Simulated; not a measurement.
## Molecular dynamics of Rb₂AlTlH₆

Input:

```yaml
crystal:
  lattice:
    - [8.967139, 4.483569, 4.483569]
    - [4.483569, 8.967139, 4.483569]
    - [4.483569, 4.483569, 8.967139]
  atoms:
    - { symbol: Rb, position: [0.125, 0.125, 0.125] }
    - { symbol: Rb, position: [0.375, 0.375, 0.375] }
    - { symbol: Al, position: [0.25, 0.25, 0.25] }
    - { symbol: Tl, position: [0.0, 0.0, 0.0] }
    - { symbol: H, position: [0.558766, 0.147078, 0.147078] }
    - { symbol: H, position: [0.352922, 0.941234, 0.352922] }
    - { symbol: H, position: [0.147078, 0.558766, 0.147078] }
    - { symbol: H, position: [0.147078, 0.147078, 0.558766] }
    - { symbol: H, position: [0.352922, 0.352922, 0.941234] }
    - { symbol: H, position: [0.941234, 0.352922, 0.352922] }
    - { symbol: Rb, position: [0.625, 0.625, 0.625] }
    - { symbol: Rb, position: [0.875, 0.875, 0.875] }
    - { symbol: Al, position: [0.75, 0.75, 0.75] }
    - { symbol: Tl, position: [0.5, 0.5, 0.5] }
    - { symbol: H, position: [0.058766, 0.647078, 0.647078] }
    - { symbol: H, position: [0.852922, 0.441234, 0.852922] }
    - { symbol: H, position: [0.647078, 0.058766, 0.647078] }
    - { symbol: H, position: [0.647078, 0.647078, 0.058766] }
    - { symbol: H, position: [0.852922, 0.852922, 0.441234] }
    - { symbol: H, position: [0.441234, 0.852922, 0.852922] }
basis:
  ecutwfc: 420.0
kpoints:
  mp_grid: { grid: [2, 2, 2] }
hamiltonian:
  xc: lda
scf:
  occupations: { method: fermi_dirac, width: 0.16 }
  lower_state_search: "off"
md:
  timestep: 0.5
  n_steps: 200
  ensemble: nvt_langevin
  temperature: 1800.0
  initial_velocities: maxwell_boltzmann
  seed: 583293
  friction: 0.02
```

Command:

```bash
$ dft run input.yaml --threads 1 --pin off --max-ram 3072MiB --backend cpu --events-out ev --progress --plain --runs-dir out
```

It starts from an unrelaxed structure (largest force component 0.16 eV/Å).

Output, in part (step lines):

```
md step     0: t =     0.00 fs  T =  1710.0 K  F+E_penalty+E_count = -36190.96438962 eV  E_kin = 4.420692 eV  (7 SCF iters)
md step     1: t =     0.50 fs  T =  1698.5 K  F+E_penalty+E_count = -36190.96074365 eV  E_kin = 4.391061 eV  (7 SCF iters)
md step     2: t =     1.00 fs  T =  1734.9 K  F+E_penalty+E_count = -36190.92884644 eV  E_kin = 4.485001 eV  (7 SCF iters)
md step     3: t =     1.50 fs  T =  1654.0 K  F+E_penalty+E_count = -36190.86926419 eV  E_kin = 4.275796 eV  (7 SCF iters)
md step     4: t =     2.00 fs  T =  1625.2 K  F+E_penalty+E_count = -36190.78613080 eV  E_kin = 4.201400 eV  (7 SCF iters)
md step     5: t =     2.50 fs  T =  1547.9 K  F+E_penalty+E_count = -36190.68340453 eV  E_kin = 4.001664 eV  (5 SCF iters)
md step     6: t =     3.00 fs  T =  1529.6 K  F+E_penalty+E_count = -36190.56851788 eV  E_kin = 3.954377 eV  (5 SCF iters)
md step     7: t =     3.50 fs  T =  1471.9 K  F+E_penalty+E_count = -36190.44969966 eV  E_kin = 3.805228 eV  (5 SCF iters)
[... lines left out ...]
md step   199: t =    99.50 fs  T =  1866.9 K  F+E_penalty+E_count = -36188.34493264 eV  E_kin = 4.826266 eV  (5 SCF iters)
md step   200: t =   100.00 fs  T =  1793.1 K  F+E_penalty+E_count = -36188.33825423 eV  E_kin = 4.635519 eV  (7 SCF iters)
```

The steps, from the saved trajectory:

```csv
time (fs),T (K),potential energy less start (eV)
0.0,1710,0.000
3.0,1530,0.396
6.0,1325,1.127
9.0,1034,1.718
12.0,1233,2.000
15.0,1160,2.204
18.0,1031,2.286
21.0,962,2.032
24.0,1057,2.029
27.0,1224,2.261
30.0,1131,2.403
33.0,1070,2.426
36.0,1098,2.195
39.0,1335,2.037
42.0,1425,2.064
45.0,1247,2.295
48.0,1159,2.692
51.0,812,3.055
54.0,1041,2.652
57.0,1357,2.008
60.0,1547,1.817
63.0,1532,2.282
66.0,1279,2.762
69.0,1003,3.269
72.0,984,3.556
75.0,869,3.615
78.0,1030,3.290
81.0,1465,2.595
84.0,1616,2.257
87.0,1737,2.348
90.0,1585,2.316
93.0,1772,2.447
96.0,1845,2.605
99.0,1918,2.606
```

All steps were run. The mean temperature of the second half is 25 % below the set value. A run of 0.1 ps of so small a system gives no equilibrium averages. Limits of this set-up: coarse k mesh.

Mean squared displacements from the first frame to the last, about the centre of mass: Rb 0.16 Å², Al 0.19 Å², Tl 0.04 Å², H 0.66 Å².

Last frame:

```xyz
20
Lattice="8.9671 4.4836 4.4836 4.4836 8.9671 4.4836 4.4836 4.4836 8.9671" Properties=species:S:1:pos:R:3
Rb 2.027 1.906 1.826
Rb 6.789 6.699 6.443
Al 4.450 4.491 4.879
Tl -0.013 0.217 0.113
H 5.903 4.269 4.182
H 9.201 11.537 9.857
H 3.780 6.876 4.543
H 4.487 4.760 6.435
H 9.282 8.369 11.017
H 11.865 8.432 8.668
Rb 11.534 11.332 11.301
Rb 15.619 15.494 15.793
Al 13.868 13.272 13.441
Tl 8.799 9.060 9.049
H 6.512 8.406 8.784
H 12.724 11.961 13.377
H 9.086 5.987 8.436
H 9.796 8.512 6.176
H 13.811 12.734 11.511
H 11.057 14.457 12.988
```

Time of the run: 8.5 min on 1 CPU thread of a shared host.
